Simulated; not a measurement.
# A point defect in KF: I on a F site

A defect calculation: I on a F site in KF, supercell of 40 sites, in the charges +1, 0, -1.

Method: DFT PBE, scalar-relativistic, plane waves, PAW.

### Step 1. Starting point

The structure is cubic, space group Fm-3m (No. 225). The conventional cell has a = 5.309 Å, b = 5.309 Å, c = 5.309 Å, α = 90.00°, β = 90.00°, γ = 90.00°. K (site symmetry m-3m) has 6 F at 2.65 Å as nearest neighbours. F (site symmetry m-3m) has 6 K at 2.65 Å as nearest neighbours.

As a file:

```
CELL_PARAMETERS angstrom
0.00000 2.65441 2.65441
2.65441 0.00000 2.65441
2.65441 2.65441 0.00000
ATOMIC_POSITIONS crystal
K 0.00000 0.00000 0.00000
F 0.50000 0.50000 0.50000
```

Source of the structure: the Materials Project (structure only).

### Step 2. Probe: one point at the start

input.yaml

```yaml
crystal:
  lattice:
    - [0.0, 2.654413405, 2.654413405]
    - [2.654413405, 0.0, 2.654413405]
    - [2.654413405, 2.654413405, 0.0]
  atoms:
    - { symbol: K, position: [0.0, 0.0, 0.0] }
    - { symbol: F, position: [0.5, 0.5, 0.5] }
basis:
  ecutwfc: 420
kpoints:
  mp_grid: { grid: [6, 6, 6] }
hamiltonian:
  xc: pbe
scf:
  occupations: { method: gaussian, width: 0.1 }
output:
  forces: true
  stress: true
  eigenvalues: true
```

Started as:

```sh
> dft run input.yaml --threads 4 --pin off --max-ram 6144MiB --backend cpu --events-out ev --progress --plain --runs-dir out
```

The program printed:

```text
Warning: RAYON_NUM_THREADS=4 ignored (pool sized by the plan → 4); use --threads N
Engine: dft, x86_64-unknown-linux-gnu
Pseudopotentials: kind: paw
Pseudopotential: K, paw, valence charge 9, recommended cutoff 420 eV (normal), K.paw
Pseudopotential: F, paw, valence charge 7, recommended cutoff 420 eV (normal), F.paw
Functional definition: PBE
  parameter kappa = 0.804
  parameter beta = 0.06672455060314922
  exchange = pbe_x(kappa = kappa, mu = beta*pi^2/3)
  correlation = pbe_c(beta = beta)
Crystal: 2 atoms, lattice volume = 37.406 Å³
Basis set: ecut = 420 eV, 725 PW (Γ), exchange–correlation on 54×54×54 points (8 copies of the dense FFT grid, shifted against one another)
Bands: 12, of which v1, the nominal top of the filled ones, is band 8 counted from 1 (7 counted from 0)
Symmetry: 48 space group operations
Space group: Fm-3m (ITA 225), of the structure as read, at distance tolerance 3.3e-5 Å
k-points: 16 of 216
Non-local potential: K, projectors of the file, l = 0: 3, l = 1: 2, l = 2: 2
Non-local potential: F, projectors of the file, l = 0: 2, l = 1: 2, l = 2: 1
PAW form: soft (Blöchl's): semilocal exchange-correlation on the pseudo side does not see the compensation charge
PAW one-centre angular grid: K, 110 points (default); XC on 64 Gauss nodes
PAW one-centre angular grid: F, 110 points (default); XC on 64 Gauss nodes
Initial density: superposition of atomic densities (neutral atoms: chi_scale 0, normalization atom), corrected by the library's trained network
Initial wavefunctions: pseudopotential atomic-orbital guess
Functional: x = pbe(κ = 0.804, μ = 0.2195149727645171), c = pbe(β = 0.06672455060314922)
SCF iter   1: F=—  HF=-2348.787905 eV  |F-HF|=—  |Δ(HF+E_count)|=         —  Δρ=6.45e-4  dr2=7.32e-5  ethr=1.77e-3  ⟨swp⟩=5.5  Hψ=1178  notcnv=0
preconditioner: auto → none  [insulator: Δε(μ)=6.284 eV  Ē_g=17.676 eV  σ=0.100 eV  W_gap=1.00  n_scr=14 (ndim 8)  ℏωp=22.7 eV  f_vac=0.119  D(μ)=0.00/eV (n_scr^D=0)  ε∞_Penn≈2.7]
SCF iter   2: F=—  HF=-2348.787917 eV  |F-HF|=—  |Δ(HF+E_count)|=   1.12e-5  Δρ=1.04e-3  dr2=3.05e-4  ethr=4.58e-7  ⟨swp⟩=2.2  Hψ=459  notcnv=0
SCF iter   3: F=—  HF=-2348.787867 eV  |F-HF|=—  |Δ(HF+E_count)|=   4.92e-5  Δρ=4.43e-4  dr2=6.15e-5  ethr=4.58e-7  ⟨swp⟩=2.0  Hψ=304  notcnv=0
SCF iter   4: F=—  HF=-2348.787893 eV  |F-HF|=—  |Δ(HF+E_count)|=   2.51e-5  Δρ=1.91e-4  dr2=8.85e-6  ethr=3.84e-7  ⟨swp⟩=2.0  Hψ=304  notcnv=0
SCF iter   5: F=—  HF=-2348.787894 eV  |F-HF|=—  |Δ(HF+E_count)|=   1.59e-6  Δρ=1.20e-4  dr2=3.93e-6  ethr=5.53e-8  ⟨swp⟩=1.0  Hψ=192  notcnv=0
SCF iter   6: F=—  HF=-2348.787893 eV  |F-HF|=—  |Δ(HF+E_count)|=   6.29e-7  Δρ=5.86e-5  dr2=9.66e-7  ethr=2.46e-8  ⟨swp⟩=1.1  Hψ=195  notcnv=0
SCF iter   7: F=-2348.787893 eV  HF=-2348.787893 eV  |F-HF|=5.69e-8  |Δ(HF+E_count)|=   2.18e-7  Δρ=1.54e-5  dr2=6.77e-8  ethr=6.25e-10  ⟨swp⟩=2.8  Hψ=650  notcnv=0
SCF 1 converged in 7 iterations: F = -2348.787893 eV  dr2 = 6.77e-8
SCF converged after 7 iterations
Free energy (F): -2348.787893 eV
Harris-Foulkes:  -2348.787893 eV  (|F-HF|=5.69e-8)
Internal energy: -2348.787893 eV  (E = F + TS)
E sigma→0 (E₀):  -2348.787893 eV
Fermi energy:    4.743100 eV
--- Per-component energies (eV) ---
  E_band       = -122.555205
  E_kinetic    = 462.628022
  E_local      = -1100.921790  (includes V_loc(G=0)·N_el)
  E_nonlocal   = 85.982730
  E_hartree    = 396.864400
  E_xc         = -216.554322
  E_vxc        = -269.208920  (∫ρ·V_xc dr)
  E_paw        = -982.236565  (= ΣΔE_a)
  E_vpaw       = -94.758696  (= ΣTr[D̂ρ^β])
  E_aug_tail   = 0.002059  (compensation charges beyond the density's cutoff)
  E_ewald      = -994.552426
  E_smearing   = -0.000000  (= −TS)
  E_closure    = -0.000000  (closes the sum)
  Σ components = -2348.787893   (vs F -2348.787893, Δ=0.00e0)
--- Forces (eV/Å), atoms counted from 1 ---
  atom   1  K     -0.00000000     0.00000000    -0.00000000
  atom   2  F      0.00000000    -0.00000000    -0.00000000
  max |Σ_I F_I| component: 3.70e-29 eV/Å
--- Stress (GPa, compression-positive) ---
        2.108231       0.000000      -0.000000
        0.000000       2.108231       0.000000
        0.000000      -0.000000       2.108231
  P = ⅓ Tr σ = 2.1082 GPa (21.082 kbar)
--- Band table (eV; the first three rows and the last of 16) ---
  k-point 0: bands = ["-24.4701", "-17.0646", "-7.7057", "-7.7057", "-7.7057", "1.5989", "1.5989", "1.5989", "7.8856", "12.3296", "12.3296", "12.3296"]
  k-point 1: bands = ["-24.4445", "-17.0888", "-7.7781", "-7.7153", "-7.7153", "1.3615", "1.5051", "1.5051", "8.6394", "11.9523", "12.6908", "12.6908"]
  k-point 2: bands = ["-24.3925", "-17.1380", "-7.9209", "-7.7341", "-7.7341", "0.9618", "1.3229", "1.3229", "10.1929", "11.7718", "13.4127", "13.4127"]
  k-point 15: bands = ["-24.3414", "-17.1073", "-8.2081", "-8.0238", "-7.8297", "1.2705", "1.4147", "1.4855", "10.5931", "12.3185", "12.6509", "15.1585"]
```

Run time: 0.25 s. Hardware: 4 threads of an x86-64 CPU, shared host; peak memory 0.35 GiB.

The probe gives pressure 2.1 GPa, largest force 0.00 eV/Å, gap on this mesh 6.29 eV. By this gap the next run takes a mesh of 8×8×8 and a smearing of 0.02 eV.

### Step 3. The relaxation

Changes to input.yaml since step 2:

```diff
@@ -11,3 +11,3 @@
 kpoints:
-  mp_grid: { grid: [6, 6, 6] }
+  mp_grid: { grid: [8, 8, 8] }
 hamiltonian:
@@ -15,3 +15,3 @@
 scf:
-  occupations: { method: gaussian, width: 0.1 }
+  occupations: { method: gaussian, width: 0.02 }
 output:
@@ -20 +20,6 @@
   eigenvalues: true
+relax:
+  adjacent_minimum: "off"
+  f_tol: 0.005
+  max_steps: 80
+  cell: { stress_tol: 0.05 }
```

Started as:

```sh
> dft run input.yaml --threads 4 --pin off --max-ram 6144MiB --backend cpu --events-out ev --progress --plain --runs-dir out
```

The program printed:

```text
Warning: RAYON_NUM_THREADS=4 ignored (pool sized by the plan → 4); use --threads N
[... 9 set-up lines as earlier in the session ...]
Crystal: 2 atoms, lattice volume = 37.406 Å³
Basis set: ecut = 420 eV, 725 PW (Γ), exchange–correlation on 54×54×54 points (8 copies of the dense FFT grid, shifted against one another)
Bands: 12, of which v1, the nominal top of the filled ones, is band 8 counted from 1 (7 counted from 0)
[... 2 set-up lines as earlier in the session ...]
k-points: 29 of 512
[... 8 set-up lines as earlier in the session ...]
SCF iter   1: F=—  HF=-2348.788009 eV  |F-HF|=—  |Δ(HF+E_count)|=         —  Δρ=6.69e-4  dr2=8.07e-5  ethr=1.77e-3  ⟨swp⟩=6.1  Hψ=2274  notcnv=0
preconditioner: auto → none  [insulator: Δε(μ)=6.284 eV  Ē_g=17.677 eV  σ=0.020 eV  W_gap=1.00  n_scr=14 (ndim 8)  ℏωp=22.7 eV  f_vac=0.119  D(μ)=0.00/eV (n_scr^D=0)  ε∞_Penn≈2.7]
SCF iter   2: F=—  HF=-2348.787994 eV  |F-HF|=—  |Δ(HF+E_count)|=   1.45e-5  Δρ=1.09e-3  dr2=3.32e-4  ethr=5.04e-7  ⟨swp⟩=2.2  Hψ=890  notcnv=0
SCF iter   3: F=—  HF=-2348.787939 eV  |F-HF|=—  |Δ(HF+E_count)|=   5.54e-5  Δρ=4.63e-4  dr2=6.71e-5  ethr=5.04e-7  ⟨swp⟩=2.0  Hψ=551  notcnv=0
SCF iter   4: F=—  HF=-2348.787962 eV  |F-HF|=—  |Δ(HF+E_count)|=   2.34e-5  Δρ=2.01e-4  dr2=9.85e-6  ethr=4.19e-7  ⟨swp⟩=2.0  Hψ=609  notcnv=0
SCF iter   5: F=—  HF=-2348.787964 eV  |F-HF|=—  |Δ(HF+E_count)|=   1.80e-6  Δρ=1.30e-4  dr2=4.66e-6  ethr=6.16e-8  ⟨swp⟩=1.0  Hψ=348  notcnv=0
SCF iter   6: F=—  HF=-2348.787963 eV  |F-HF|=—  |Δ(HF+E_count)|=   7.46e-7  Δρ=6.56e-5  dr2=1.22e-6  ethr=2.91e-8  ⟨swp⟩=1.0  Hψ=348  notcnv=0
SCF iter   7: F=-2348.787963 eV  HF=-2348.787963 eV  |F-HF|=5.75e-8  |Δ(HF+E_count)|=   2.82e-7  Δρ=1.54e-5  dr2=6.83e-8  ethr=6.25e-10  ⟨swp⟩=3.0  Hψ=1221  notcnv=0
SCF 1 converged in 7 iterations: F = -2348.787963 eV  dr2 = 6.83e-8
relax step   1: F+E_penalty+E_count = -2348.78796297 eV  Δ(F+E_penalty+E_count) = +0.000e0 eV  max|allowed force component| = 1.386e-28 eV/Å  Δτ_max = 0.0000 Å  P = +2.109 GPa  Ω = 37.406 Å³  (7 SCF iters, dr2 threshold 1.00e-7 eV, accepted)
[... 13 lines left out ...]
relax step   2: F+E_penalty+E_count = -2348.79645398 eV  Δ(F+E_penalty+E_count) = -8.491e-3 eV  max|allowed force component| = 1.075e-29 eV/Å  Δτ_max = 0.0000 Å  P = -0.218 GPa  Ω = 39.685 Å³  energy of the carried Pulay correction = -4.314e-3 eV  (6 SCF iters, dr2 threshold 2.00e-7 eV, accepted)
[... 19 lines left out ...]
relax step   4: F+E_penalty+E_count = -2348.80264885 eV  Δ(F+E_penalty+E_count) = -5.617e-3 eV  max|allowed force component| = 7.054e-29 eV/Å  Δτ_max = 0.0000 Å  P = +0.272 GPa  Ω = 39.459 Å³  stress off target by 2.72e-1 GPa  SCF on the basis re-selected at this cell (its energy is not comparable with the rows above)  (6 SCF iters)
[... 20 lines left out ...]
relax step   6: F+E_penalty+E_count = -2348.80300705 eV  Δ(F+E_penalty+E_count) = -6.367e-4 eV  max|allowed force component| = 7.442e-29 eV/Å  Δτ_max = 0.0000 Å  P = +0.051 GPa  Ω = 39.754 Å³  stress off target by 5.11e-2 GPa  SCF on the basis re-selected at this cell (its energy is not comparable with the rows above)  (6 SCF iters)
[... 20 lines left out ...]
relax step   8: F+E_penalty+E_count = -2348.80296993 eV  Δ(F+E_penalty+E_count) = -7.232e-5 eV  max|allowed force component| = 1.630e-29 eV/Å  Δτ_max = 0.0000 Å  P = +0.003 GPa  Ω = 39.820 Å³  stress off target by 3.06e-3 GPa  SCF on the basis re-selected at this cell (its energy is not comparable with the rows above)  (6 SCF iters)
[... 1 line left out ...]
SCF converged after 6 iterations
Free energy (F): -2348.802970 eV
Harris-Foulkes:  -2348.802970 eV  (|F-HF|=6.82e-12)
Internal energy: -2348.802970 eV  (E = F + TS)
E sigma→0 (E₀):  -2348.802970 eV
Fermi energy:    4.153344 eV
--- Per-component energies (eV) ---
  E_band       = -130.690100
  E_kinetic    = 461.763093
  E_local      = -1133.130472  (includes V_loc(G=0)·N_el)
  E_nonlocal   = 85.888930
  E_hartree    = 409.127960
  E_xc         = -216.303535
  E_vxc        = -268.856281  (∫ρ·V_xc dr)
  E_paw        = -982.117914  (= ΣΔE_a)
  E_vpaw       = -94.613283  (= ΣTr[D̂ρ^β])
  E_aug_tail   = 0.002057  (compensation charges beyond the density's cutoff)
  E_ewald      = -974.033091
  E_smearing   = -0.000000  (= −TS)
  E_closure    = -0.000000  (closes the sum)
  Σ components = -2348.802970   (vs F -2348.802970, Δ=0.00e0)
--- Forces (eV/Å), atoms counted from 1 ---
  atom   1  K     -0.00000000    -0.00000000     0.00000000
  atom   2  F      0.00000000    -0.00000000     0.00000000
  max |Σ_I F_I| component: 3.05e-29 eV/Å
--- Stress (GPa, compression-positive) ---
        0.003063       0.000000      -0.000000
        0.000000       0.003063       0.000000
       -0.000000       0.000000       0.003063
  P = ⅓ Tr σ = 0.0031 GPa (0.031 kbar)
--- Band table (eV; the first three rows and the last of 29) ---
  k-point 0: bands = ["-25.0732", "-17.4585", "-8.3529", "-8.3529", "-8.3529", "1.1728", "1.1728", "1.1728", "7.1338", "11.7252", "11.7252", "11.7252"]
  k-point 1: bands = ["-25.0620", "-17.4683", "-8.3902", "-8.3580", "-8.3580", "1.0408", "1.1248", "1.1248", "7.5503", "11.4819", "11.9217", "11.9217"]
  k-point 2: bands = ["-25.0349", "-17.4921", "-8.4793", "-8.3701", "-8.3701", "0.7621", "1.0125", "1.0125", "8.5984", "11.1290", "12.4034", "12.4034"]
  k-point 28: bands = ["-24.9765", "-17.4873", "-8.6888", "-8.6888", "-8.4344", "0.7996", "0.9991", "0.9991", "10.7607", "10.7607", "12.1244", "14.2031"]
--- Relaxed structure (5 steps of the walk, 5 accepted, 3 SCFs on fresh bases) ---
  F+E_penalty+E_count = -2348.80296993 eV   max|allowed force component| = 1.630e-29 eV/Å   (the final SCF, on the basis selected at the relaxed cell)
  cell:  # Å, volume = 39.8197 Å³
    - [5.031679882484395e-34, 2.7103322427113037, 2.7103322427113037]
    - [2.7103322427113037, 4.649526980017227e-34, 2.7103322427113037]
    - [2.7103322427113037, 2.7103322427113037, -1.9107645123358464e-34]
  atoms:
    - { symbol: K, position: [-2.370154980311595e-33, 2.0315614116956794e-33, 1.1608922352549562e-33] }
    - { symbol: F, position: [0.5, 0.5, 0.5] }
```

It took 1.6 s on 4 threads of an x86-64 CPU, shared host; peak memory 0.38 GiB.

Relaxation path:

```
step  energy from step 1 (eV/cell)  largest force component (eV/Å)  pressure (GPa)  volume (Å³)
   1                        0.0000                          0.0000            2.11        37.41
   2                       -0.0085                          0.0000           -0.22        39.68
   3                       -0.0091                          0.0000           -0.01        39.46
   4                       -0.0147                          0.0000            0.27        39.46
   5                       -0.0144                          0.0000            0.04        39.75
   6                       -0.0150                          0.0000            0.05        39.75
   7                       -0.0149                          0.0000            0.00        39.82
   8                       -0.0150                          0.0000            0.00        39.82
```

Step 1 is the start. Steps 4, 6, 8 each repeat the geometry before them on a plane-wave basis chosen anew, so the energy can jump there without any move.

Lengths and angles in the start's conventional setting:

|  | before | after | change |
| --- | --- | --- | --- |
| a (Å) | 5.309 | 5.421 | +2.1 % |
| b (Å) | 5.309 | 5.421 | +2.1 % |
| c (Å) | 5.309 | 5.421 | +2.1 % |
| volume (Å³/atom) | 18.70 | 19.91 | +6.5 % |
| shortest distance (Å) | 2.654 | 2.710 | +2.1 % |
| space group (0.01 Å) | Fm-3m | Fm-3m | same |

Forces and stress were held to the start's 48 operations: a distortion of lower symmetry was not tested.

### Step 4. Band edges over the zone of the host

input.yaml

```yaml
crystal:
  lattice:
    - [0.0, 2.7103322427, 2.7103322427]
    - [2.7103322427, 0.0, 2.7103322427]
    - [2.7103322427, 2.7103322427, 0.0]
  atoms:
    - { symbol: K, position: [0.0, 0.0, 0.0] }
    - { symbol: F, position: [0.5, 0.5, 0.5] }
basis:
  ecutwfc: 420
  xc_grid: 2
kpoints:
  mp_grid: { grid: [8, 8, 8] }
  band_path: { path: [VBM, CBM], npoints: 2 }
hamiltonian:
  xc: pbe
scf:
  occupations: { method: gaussian, width: 0.01 }
output:
  forces: true
  stress: true
  eigenvalues: true
```

Started as:

```sh
> dft run input.yaml --threads 4 --pin off --max-ram 6144MiB --backend cpu --events-out ev --progress --plain --runs-dir out
```

The program printed, shortened:

```text
[...]
SCF converged after 8 iterations
Free energy (F): -2348.802970 eV
[...]
E sigma→0 (E₀):  -2348.802970 eV
Fermi energy:    4.153278 eV
[...]
--- Forces (eV/Å), atoms counted from 1 ---
  atom   1  K     -0.00000000    -0.00000000    -0.00000000
  atom   2  F      0.00000000    -0.00000000    -0.00000000
[...]
--- Stress (GPa, compression-positive) ---
        0.002901       0.000000      -0.000000
        0.000000       0.002901      -0.000000
        0.000000      -0.000000       0.002901
  P = ⅓ Tr σ = 0.0029 GPa (0.029 kbar)
--- Band table (eV; the first three rows and the last of 29) ---
  k-point 0: bands = ["-25.0732", "-17.4586", "-8.3529", "-8.3529", "-8.3529", "1.1727", "1.1727", "1.1727", "7.1338", "11.7252", "11.7252", "11.7252"]
[...]
```

Run time: 0.51 s. Hardware: 4 threads of an x86-64 CPU, shared host; peak memory 0.37 GiB.

bands.tsv puts the valence top at k = (0.000, 0.000, 0.000) and the conduction bottom at (0.000, 0.000, 0.000) (fractions of the reciprocal vectors), 5.961 eV apart.

(Continued in part 2 of 3.)
